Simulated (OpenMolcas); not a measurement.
# Tc⁵⁺ among point charges: CASSCF and CASPT2 levels and susceptibility, part 2 of 2

How does a field of 6 point charges split the states of Tc⁵⁺, and what χT follows?

OpenMolcas 26.06; ANO-RCC-VDZP, DKH2, active space 2 electrons in 5 orbitals (4d), orbitals: per spin and parity. Surroundings: 6 point charges of -1.7 e arranged as a trigonal antiprism (D3d), 2 Å from the ion, with a polar angle of 57.5° against the regular 54.74°.

## (6) CASPT2: IPEA 0.25, imaginary shift 0.1 (closed shells correlated: 4s 4p)

a.inp reads:

```
>>> COPY JOB001 $Project.JobIph
&CASPT2
Multistate=10 1 2 3 4 5 6 7 8 9 10
NoMult
Frozen=8 6
IPEA=0.25
Imaginary=0.1
MaxIter=60
WThr=0.0 0.3 0.05
PrWF=0.5
NoMix
>>> COPY JOB002 $Project.JobIph
&CASPT2
Multistate=15 1 2 3 4 5 6 7 8 9 10 11 12 13 14 15
NoMult
Frozen=8 6
IPEA=0.25
Imaginary=0.1
MaxIter=60
WThr=0.0 0.3 0.05
PrWF=0.5
NoMix
```

Command:

```sh
OMP_NUM_THREADS=1 MOLCAS_MEM=1689 MOLCAS_PROJECT=a pymolcas a.inp > a.log
```

The log of the run:

```text
Orbital specifications:
      -----------------------

      Symmetry species                           1   2
                                                ag  au
      Frozen orbitals                            8   6
      Inactive orbitals                          1   3
      Active orbitals                            5   0
      Secondary orbitals                         7  13
      Deleted orbitals                           0   0
      Number of basis functions                 21  22
Type of calculation                        SS-CASPT2
      Fock operator                              state-specific
      IPEA shift                                 0.25
      Real shift                                 0.00
      Imaginary shift                            0.10
      The input orbitals will be transformed to quasi-canonical
Reference energy:       -4290.5961464775
      E2 (Non-variational):      -0.1686899232
      Shift correction:          -0.0000746892
      E2 (Variational):          -0.1687646124
      Total energy:           -4290.7649110899
      Residual norm:              0.0000001696
      Reference weight:           0.96658
      Contributions to the CASPT2 correlation energy
      Active & Virtual Only:         -0.0033177830
      One Inactive Excited:          -0.0626116055
      Two Inactive Excited:          -0.1027605347
Reference energy:       -4290.5961464660
      E2 (Non-variational):      -0.1691007721
      Shift correction:          -0.0000753984
      E2 (Variational):          -0.1691761705
      Total energy:           -4290.7653226365
      Residual norm:              0.0000001648
      Reference weight:           0.96639
      Contributions to the CASPT2 correlation energy
      Active & Virtual Only:         -0.0032971209
      One Inactive Excited:          -0.0630406848
      Two Inactive Excited:          -0.1027629663
::    CASPT2 Root  1     Total energy:  -4290.76491109
::    CASPT2 Root  2     Total energy:  -4290.76532264
::    CASPT2 Root  3     Total energy:  -4290.76281161
::    CASPT2 Root  4     Total energy:  -4290.74120240
::    CASPT2 Root  5     Total energy:  -4290.74080201
::    CASPT2 Root  6     Total energy:  -4290.73637424
::    CASPT2 Root  7     Total energy:  -4290.70863316
::    CASPT2 Root  8     Total energy:  -4290.69260334
::    CASPT2 Root  9     Total energy:  -4290.69248916
::    CASPT2 Root 10     Total energy:  -4290.67734313
Orbital specifications:
      -----------------------

      Symmetry species                           1   2
                                                ag  au
      Frozen orbitals                            8   6
      Inactive orbitals                          1   3
      Active orbitals                            5   0
      Secondary orbitals                         7  13
      Deleted orbitals                           0   0
      Number of basis functions                 21  22
Type of calculation                        SS-CASPT2
      Fock operator                              state-specific
      IPEA shift                                 0.25
      Real shift                                 0.00
      Imaginary shift                            0.10
      The input orbitals will be transformed to quasi-canonical
Reference energy:       -4290.5364761853
      E2 (Non-variational):      -0.1753865748
      Shift correction:          -0.0000875852
      E2 (Variational):          -0.1754741600
      Total energy:           -4290.7119503453
      Residual norm:              0.0000003003
      Reference weight:           0.96449
      Contributions to the CASPT2 correlation energy
      Active & Virtual Only:         -0.0070783181
      One Inactive Excited:          -0.0622501664
      Two Inactive Excited:          -0.1060580903
Reference energy:       -4290.5342541044
      E2 (Non-variational):      -0.1772993399
      Shift correction:          -0.0000927262
      E2 (Variational):          -0.1773920661
      Total energy:           -4290.7116461705
      Residual norm:              0.0000002355
      Reference weight:           0.96354
      Contributions to the CASPT2 correlation energy
      Active & Virtual Only:         -0.0076076917
      One Inactive Excited:          -0.0627595400
      Two Inactive Excited:          -0.1069321081
::    CASPT2 Root  1     Total energy:  -4290.71195035
::    CASPT2 Root  2     Total energy:  -4290.71164617
::    CASPT2 Root  3     Total energy:  -4290.71166940
::    CASPT2 Root  4     Total energy:  -4290.70753676
::    CASPT2 Root  5     Total energy:  -4290.70740536
::    CASPT2 Root  6     Total energy:  -4290.67313379
::    CASPT2 Root  7     Total energy:  -4290.67319854
::    CASPT2 Root  8     Total energy:  -4290.67384573
::    CASPT2 Root  9     Total energy:  -4290.66289071
::    CASPT2 Root 10     Total energy:  -4290.66134838
::    CASPT2 Root 11     Total energy:  -4290.66143438
::    CASPT2 Root 12     Total energy:  -4290.65750619
::    CASPT2 Root 13     Total energy:  -4290.63683685
::    CASPT2 Root 14     Total energy:  -4290.63671233
::    CASPT2 Root 15     Total energy:  -4290.54588157
```

This run: 1.5 s of run time, 1 thread of Intel Xeon Platinum 8488C (Sapphire Rapids), shared host.

SS-CASPT2: lowest energy less the reference's lowest, -0.1690 hartree; reference weights 0.958 to 0.967.

Spin-free states, with their symmetry labels:

| state | degeneracy | E (cm-1) | free-ion L (%) |
| --- | --- | --- | --- |
| 3E | 2 | 0 | F (96) |
| 3A2 | 1 | 506 | F (100) |
| 3E | 2 | 5293 | F (99) |
| 3A1 | 1 | 6308 | F (100) |
| 1A1 | 1 | 11669 | D (66) |
| 1E | 2 | 11733 | D (78) |
| 3A2 | 1 | 12397 | F (96) |
| 1E | 2 | 12652 | D (72) |
| 3E | 2 | 15927 | P (96) |
| 3A2 | 1 | 19264 | P (96) |
| 1A1 | 1 | 20032 | G (67) |
| 1E | 2 | 20181 | G (85) |
| 1A1 | 1 | 22436 | G (94) |
| 1E | 2 | 22765 | G (92) |
| 1A2 | 1 | 23618 | G (100) |
| 1E | 2 | 28168 | G (73) |
| 1A1 | 1 | 48117 | S (94) |

With spin-orbit coupling:

```tsv
E (cm-1)	Degeneracy	Label	2S+1	g
0	2	E	3	0.00 0.00 0.03
280	1	A1	3	
360	2	E	3	0.00 0.00 1.73
1770	1	A2	3	
2270	2	E	3	0.00 0.00 0.53
3140	1	A1	3	
6200	1	A1	3	
6230	2	E	3	0.00 0.00 0.85
6370	1	A2	3	
7050	2	E	3	0.00 0.00 4.65
7960	2	E	3	0.00 0.00 3.51
8010	1	A2	3	
12990	2	E	1	0.00 0.00 2.74
13080	1	A1	1	
13420	2	E	1	0.00 0.00 2.90
14000	1	A1	3	
14340	2	E	3	0.00 0.00 3.89
16450	1	A1	3	
16740	1	A2	3	
17440	2	E	3	0.00 0.00 1.95
18150	2	E	3	0.00 0.00 5.22
20190	1	A1	3	
20810	2	E	3	0.00 0.00 3.65
21810	2	E	1	0.00 0.00 1.17
```

Powder χT (cm³ K/mol): 0.00 at 2 K, 0.00 at 5 K, 0.00 at 10 K, 0.01 at 20 K, 0.02 at 50 K, 0.04 at 100 K, 0.07 at 150 K, 0.10 at 200 K, 0.13 at 250 K, 0.16 at 300 K.

## (7) The methods side by side

A. CASSCF
B. SS-CASPT2, IPEA 0.25, imaginary shift 0.1 (closed shells correlated: 4s 4p)

| method | ground state | first state of that spin (cm-1) | first gap with spin-orbit (cm-1) | χT at 300 K |
| --- | --- | --- | --- | --- |
| A | 3E | 3A2 281.7 | 206.5 | 0.16 |
| B | 3E | 3A2 505.9 | 280.4 | 0.16 |

## (8) Outcome

This closing draws on all 2 parts.

| quantity | value |
| --- | --- |
| method | SS-CASPT2, IPEA 0.25, imaginary shift 0.1 (closed shells correlated: 4s 4p) |
| spin-free ground state | 3E, 2-fold in its orbital part |
| first state of the same spin within the active space | 3A2 at 506 cm⁻¹ |
| lowest level | 2-fold E, g = 0.00, 0.00, 0.03 |
| next level | 280.4 cm⁻¹ |
| χT at 300 K | 0.16 cm³ K/mol |
| effective moment at 300 K | 1.14 μB |

Cost by method:

| method | time of its own steps | time with the reference |
| --- | --- | --- |
| A. CASSCF | 5 s | 5 s |
| B. SS-CASPT2, IPEA 0.25, imaginary shift 0.1, +4s 4p | 1.5 s | 6.5 s |

Times are of one thread on a shared host.

The spin-free ground state (3E) comes to 96 % from free-ion F terms and keeps the highest spin of the shell. χT at 300 K is 0.16, against 1.00 cm³ K/mol for the spin alone, so spin-orbit coupling lowers it. CASPT2 does not keep the components of a term degenerate, and the means are used. The field of point charges can differ much from that of real complexes. This is an electrostatic model: the charges have no orbitals.
